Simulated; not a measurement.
# AsH3+ (doublet): correlated methods under varied settings at scale of all distances = 1.308, part 2 of 2

Gaussian basis; the settings change from run to run. The steps go on from the part before.

### Step 7. NEVPT2(7,5)/6-31G

Contents of in.yaml:

```yaml
crystal:
  periodic: [false, false, false]
  atoms:
    - {symbol: As, position_ang: [0.000071, -0.000017, -0.021177]}
    - {symbol: H, position_ang: [1.878505, 0.017985, 0.530959]}
    - {symbol: H, position_ang: [-0.957081, 1.620009, 0.520184]}
    - {symbol: H, position_ang: [-0.926681, -1.636710, 0.522941]}
basis:
  gaussian: {orbitals: 6-31G}
total_charge: 1
magnetization: {spin_polarized: false, initial_magnetization: 1}
correlation: {method: sc_nevpt2, electrons: all, active_space: {window: {electrons: 7, orbitals: 5}}}
```

The run is started by

```bash
> dft run in.yaml --threads 1 --pin off --events-out ev --progress --plain --max-ram 2393MiB
```

The log of the run:

```text
Functional definition: HF
  name "HF"
  cite "Fock, Z. Phys. 61, 126 (1930) doi:10.1007/BF01340294"
  parent pbe
  exchange = exact_x
  correlation = 0
352 factors; integrals over basis functions are off by at most 5.0e-4 eV
mean field evaluation 1: about -60820.0451 eV, gradient 7.3e0 eV
mean field evaluation 2: about -60820.0694 eV, gradient 7.3e0 eV
mean field evaluation 4: about -60820.3283 eV, gradient 8.5e-1 eV
mean field evaluation 8: about -60820.3339 eV, gradient 6.0e-4 eV
mean field -60820.33386478 eV, -2235.1060440278 hartree, gradient 1.8e-6 eV, S^2 0.750000; 0 other end points of the search recorded, 0 dependent functions left out
reference -60820.33386478 eV, -2235.1060440278 hartree; 18, 17 occupied and 17, 18 virtual orbitals, 352 factors
state -60821.15253185 eV, -2235.1361294877 hartree
state -60821.15253185 eV, -2235.1361294877 hartree; corrected -60827.85933694 eV, -2235.3826000287 hartree
Total energy: -60827.85933694 eV, -2235.3826000287 hartree
```

Run time: 5 s. Hardware: 1 thread of Intel Xeon at 2.50GHz, shared host.

From the report: 50 determinants; active occupations 2.00, 2.00, 1.91, 1.00, 0.09.

### Step 8. CCSD/def2-SVPD

Contents of in.yaml:

```yaml
crystal:
  periodic: [false, false, false]
  atoms:
    - {symbol: As, position_ang: [0.000071, -0.000017, -0.021177]}
    - {symbol: H, position_ang: [1.878505, 0.017985, 0.530959]}
    - {symbol: H, position_ang: [-0.957081, 1.620009, 0.520184]}
    - {symbol: H, position_ang: [-0.926681, -1.636710, 0.522941]}
basis:
  gaussian: {orbitals: def2-SVPD}
total_charge: 1
magnetization: {spin_polarized: true, initial_magnetization: 1}
hamiltonian: {xc: {name: PBE}}
correlation: {method: ccsd, electrons: valence}
```

Launched as before.

The log of the run:

```text
Functional definition: PBE
  name "PBE"
  cite "Perdew, Burke & Ernzerhof, Phys. Rev. Lett. 77, 3865 (1996) doi:10.1103/PhysRevLett.77.3865"
  parent pbe
  parameter kappa = 0.804
  parameter beta = 0.06672455060314922
  exchange = pbe_x(kappa = kappa, mu = beta*pi^2/3)
  correlation = pbe_c(beta = beta)
597 factors; integrals over basis functions are off by at most 9.0e-4 eV
mean field evaluation 1: about -60859.9293 eV, gradient 8.5e0 eV
mean field evaluation 2: about -60859.9290 eV, gradient 8.5e0 eV
mean field evaluation 4: about -60860.5547 eV, gradient 2.4e0 eV
mean field evaluation 8: about -60860.5696 eV, gradient 1.2e-2 eV
mean field evaluation 16: about -60860.5696 eV, gradient 6.5e-6 eV
mean field -60860.56957324 eV, -2236.5846790407 hartree, gradient 6.5e-6 eV, S^2 0.751226; 0 other end points of the search recorded, 0 dependent functions left out
9 core orbitals not correlated: weight in the atoms' cores, before any rotation towards them, 1.000 or more for the frozen orbitals, at most 0.000 for the correlated occupied ones
reference -60822.08313409 eV, -2235.1703284893 hartree; 9, 8 occupied and 44, 45 virtual orbitals, 597 factors
second order -6.94946686 eV of doubles, -0.54382317 eV of singles
cycle   1  -7.38557907 eV  change    9.7e-2 eV  update   8.0e-2
cycle   2  -7.74753543 eV  change   -3.6e-1 eV  update   3.4e-2
cycle   3  -7.78849719 eV  change   -4.1e-2 eV  update   1.4e-2
cycle   4  -7.79105458 eV  change   -2.6e-3 eV  update   4.1e-3
cycle   5  -7.79325348 eV  change   -2.2e-3 eV  update   2.3e-3
cycle   6  -7.79278041 eV  change    4.7e-4 eV  update   1.2e-3
cycle   7  -7.79289369 eV  change   -1.1e-4 eV  update   4.6e-4
cycle   8  -7.79306457 eV  change   -1.7e-4 eV  update   2.0e-4
cycle   9  -7.79301475 eV  change    5.0e-5 eV  update   8.7e-5
cycle  10  -7.79301684 eV  change   -2.1e-6 eV  update   2.5e-5
cycle  11  -7.79301604 eV  change    8.0e-7 eV  update   8.3e-6
WARN: the results are in doubt because among natural orbitals full CI differs from the method by -0.092 eV
Total energy: -60829.87615013 eV, -2235.4567165465 hartree
In doubt: among natural orbitals full CI differs from the method by -0.092 eV
```

Wall time 11 s (1 thread of Intel Xeon at 2.50GHz, shared host).

From the report: ⟨S²⟩ of the determinant 0.751 (pure doublet: 0.75); correlation -7.7930 eV; T1 0.020; largest double amplitude 0.08. The orbitals are Kohn-Sham ones, so correlation energy and T1 don't compare with those on Hartree-Fock orbitals. The program marks this result as in doubt; its last lines say why.

### Step 9. CCSDT on UHF/cc-pVDZ

in.yaml: that of step 8 with these lines changed.

```diff
@@ -8,6 +8,7 @@
 basis:
-  gaussian: {orbitals: def2-SVPD}
+  gaussian: {orbitals: cc-pVDZ}
 total_charge: 1
 magnetization: {spin_polarized: true, initial_magnetization: 1}
-hamiltonian: {xc: {name: PBE}}
-correlation: {method: ccsd, electrons: valence}
+correlation: {method: ccsdt, electrons: outside_noble_gas}
+accuracy: high
+scf: {omitted_lower_state_checks: [cluster_reference]}
```

Same command.

The log of the run:

```text
Functional definition: HF
  name "HF"
  cite "Fock, Z. Phys. 61, 126 (1930) doi:10.1007/BF01340294"
  parent pbe
  exchange = exact_x
  correlation = 0
these checks for a lower state are left out or cut short: cluster_reference
847 factors; integrals over basis functions are off by at most 4.5e-9 eV
mean field evaluation 1: about -60829.0590 eV, gradient 6.0e0 eV
mean field evaluation 2: about -60829.0629 eV, gradient 6.0e0 eV
mean field evaluation 4: about -60829.4832 eV, gradient 8.5e-1 eV
mean field evaluation 8: about -60829.5039 eV, gradient 4.3e-2 eV
mean field evaluation 16: about -60829.3036 eV, gradient 1.4e0 eV
mean field evaluation 32: about -60829.4443 eV, gradient 5.7e-1 eV
mean field -60829.50393459 eV, -2235.4430378775 hartree, gradient 2.2e-8 eV, S^2 0.779515; 6 other end points of the search recorded, 0 dependent functions left out
14 core orbitals not correlated: weight in the atoms' cores, before any rotation towards them, 1.000 or more for the frozen orbitals, at most 0.000 for the correlated occupied ones
reference -60829.50393459 eV, -2235.4430378775 hartree; 4, 3 occupied and 24, 25 virtual orbitals, 847 factors
second order -2.94333539 eV of doubles, -0.00000000 eV of singles
cycle   1  -3.52922434 eV  change   -5.9e-1 eV  update   8.7e-2
cycle   2  -4.06920909 eV  change   -5.4e-1 eV  update   5.0e-2
cycle   3  -4.10938576 eV  change   -4.0e-2 eV  update   1.7e-2
cycle   4  -4.13079004 eV  change   -2.1e-2 eV  update   9.4e-3
cycle   5  -4.13799654 eV  change   -7.2e-3 eV  update   3.9e-3
cycle   6  -4.13633213 eV  change    1.7e-3 eV  update   1.7e-3
cycle   7  -4.13648277 eV  change   -1.5e-4 eV  update   8.3e-4
cycle   8  -4.13710245 eV  change   -6.2e-4 eV  update   4.2e-4
cycle   9  -4.13676221 eV  change    3.4e-4 eV  update   2.1e-4
cycle  10  -4.13675024 eV  change    1.2e-5 eV  update   9.6e-5
cycle  11  -4.13678863 eV  change   -3.8e-5 eV  update   4.9e-5
cycle  12  -4.13679801 eV  change   -9.4e-6 eV  update   2.0e-5
cycle  13  -4.13678209 eV  change    1.6e-5 eV  update   1.0e-5
cycle  14  -4.13677170 eV  change    1.0e-5 eV  update   4.7e-6
cycle  15  -4.13677509 eV  change   -3.4e-6 eV  update   2.4e-6
cycle  16  -4.13677848 eV  change   -3.4e-6 eV  update   9.0e-7
cycle  17  -4.13677918 eV  change   -7.0e-7 eV  update   3.7e-7
cycle  18  -4.13677930 eV  change   -1.2e-7 eV  update   1.9e-7
cycle  19  -4.13677933 eV  change   -2.8e-8 eV  update   9.4e-8
cycle  20  -4.13677928 eV  change    5.3e-8 eV  update   6.1e-8
cycle  21  -4.13677922 eV  change    5.8e-8 eV  update   4.8e-8
cycle  22  -4.13677925 eV  change   -2.8e-8 eV  update   3.3e-8
cycle  23  -4.13677924 eV  change    6.9e-9 eV  update   3.6e-8
cycle  24  -4.13677922 eV  change    1.9e-8 eV  update   1.7e-8
cycle  25  -4.13677921 eV  change    8.7e-9 eV  update   9.4e-9
cycle  26  -4.13677922 eV  change   -1.4e-9 eV  update   4.5e-9
cycle  27  -4.13677922 eV  change   -2.0e-9 eV  update   2.1e-9
cycle  28  -4.13677922 eV  change  -4.2e-10 eV  update  9.9e-10
cycle  29  -4.13677922 eV  change  -2.0e-10 eV  update  5.0e-10
Total energy: -60833.64071381 eV, -2235.5950617097 hartree
Checks for a lower state left out: cluster_reference
```

Wall time 20 s (1 thread of Intel Xeon at 2.50GHz, shared host).

From the report: ⟨S²⟩ of the determinant 0.780 (pure doublet: 0.75); correlation -4.1368 eV; T1 0.030; largest double amplitude 0.09.

### Step 10. BCCD(T) on ROHF/def2-TZVP

Contents of in.yaml:

```yaml
crystal:
  periodic: [false, false, false]
  atoms:
    - {symbol: As, position_ang: [0.000071, -0.000017, -0.021177]}
    - {symbol: H, position_ang: [1.878505, 0.017985, 0.530959]}
    - {symbol: H, position_ang: [-0.957081, 1.620009, 0.520184]}
    - {symbol: H, position_ang: [-0.926681, -1.636710, 0.522941]}
basis:
  gaussian: {orbitals: def2-TZVP}
total_charge: 1
magnetization: {spin_polarized: false, initial_magnetization: 1}
correlation: {method: bccd_t, electrons: outside_noble_gas}
scf: {lower_state_search: light}
```

The command is unchanged.

The log of the run:

```text
Functional definition: HF
  name "HF"
  cite "Fock, Z. Phys. 61, 126 (1930) doi:10.1007/BF01340294"
  parent pbe
  exchange = exact_x
  correlation = 0
474 factors; integrals over basis functions are off by at most 7.0e-4 eV
mean field evaluation 1: about -60829.8695 eV, gradient 8.6e0 eV
mean field evaluation 2: about -60829.8694 eV, gradient 8.6e0 eV
mean field evaluation 4: about -60830.3109 eV, gradient 1.5e0 eV
mean field evaluation 8: about -60830.3290 eV, gradient 1.2e-3 eV
mean field evaluation 16: about -60830.3290 eV, gradient 2.8e-6 eV
mean field evaluation 32: about -60826.9520 eV, gradient 1.2e-2 eV
mean field -60830.32895298 eV, -2235.4733567442 hartree, gradient 2.8e-6 eV, S^2 0.750000; 1 other end points of the search recorded, 0 dependent functions left out
mean field evaluation 64: about -60830.4171 eV, gradient 6.3e-2 eV
determinant -60830.32895298 eV, -2235.4733567442 hartree, with singles and doubles -60834.91757897 eV, -2235.6419856388 hartree
determinant -60826.95200277 eV, -2235.3492561130 hartree, with singles and doubles -60832.21641914 eV, -2235.5427198461 hartree
14 core orbitals not correlated: weight in the atoms' cores, before any rotation towards them, 1.000 or more for the frozen orbitals, at most 0.000 for the correlated occupied ones
reference -60830.32895298 eV, -2235.4733567442 hartree; 4, 3 occupied and 48, 49 virtual orbitals, 474 factors
second order -3.52945642 eV of doubles, -0.04348099 eV of singles
cycle   1  -4.48621302 eV  change   -1.8e-1 eV  update   2.4e-2
cycle   2  -4.50476406 eV  change   -1.9e-2 eV  update   7.0e-3
cycle   3  -4.50756345 eV  change   -2.8e-3 eV  update   2.4e-3
cycle   4  -4.50850591 eV  change   -9.4e-4 eV  update   9.1e-4
cycle   5  -4.50882669 eV  change   -3.2e-4 eV  update   3.6e-4
cycle   6  -4.50884767 eV  change   -2.1e-5 eV  update   1.5e-4
cycle   7  -4.50886887 eV  change   -2.1e-5 eV  update   7.9e-5
cycle   8  -4.50886528 eV  change    3.6e-6 eV  update   3.7e-5
cycle   9  -4.50885044 eV  change    1.5e-5 eV  update   1.9e-5
cycle  10  -4.50885457 eV  change   -4.1e-6 eV  update   9.4e-6
cycle  11  -4.50885606 eV  change   -1.5e-6 eV  update   3.4e-6
perturbative correction -0.19608422 eV, -0.0072059622 hartree
Total energy: -60835.03389326 eV, -2235.6462601103 hartree
```

It took 20 s on 1 thread of Intel Xeon at 2.50GHz, shared host.

From the report: correlation -4.7049 eV; largest double amplitude 0.08.

### Step 11. The runs in one table

 † marks a result that the program doubts.

```
                                           level         correlated  functions  energy (eV)   time
                               MP2 on ROHF/6-31G            valence         35  -60826.3173  1.2 s
   CCSD on ROHF/STO-3G (beside a point charge) †                all         21  -60152.5205    7 s
 CASSCF(3,6)/cc-pVDZ (lowest root of an average)                            42  -60829.9500   12 s
CASSCF(3,3)/6-31G* (lowest root of an average) †                            41  -60822.5040   11 s
               MRCISD+Q(relaxed)(3,6)/def2-mTZVP  outside noble gas         45  -60834.0783   13 s
                               NEVPT2(7,5)/6-31G                all         35  -60827.8593    5 s
              CCSD/def2-SVPD (on PBE orbitals) †            valence         62  -60829.8762   11 s
                            CCSDT on UHF/cc-pVDZ  outside noble gas         42  -60833.6407   20 s
                       BCCD(T) on ROHF/def2-TZVP  outside noble gas         66  -60835.0339   20 s
```

### Step 12. Outcome

The summary covers parts 1 to 2.

| quantity | value |
| --- | --- |
| runs | 9 |
| quickest | MP2 on ROHF/6-31G, 1.2 s |
| slowest | BCCD(T) on ROHF/def2-TZVP, 20 s |

What this shows: Total energies in different bases, with other cores or another treatment of relativity can't be set against each other. BCCD(T) on ROHF/def2-TZVP took 16 times as long as MP2 on ROHF/6-31G; the jobs differ in more than the method.
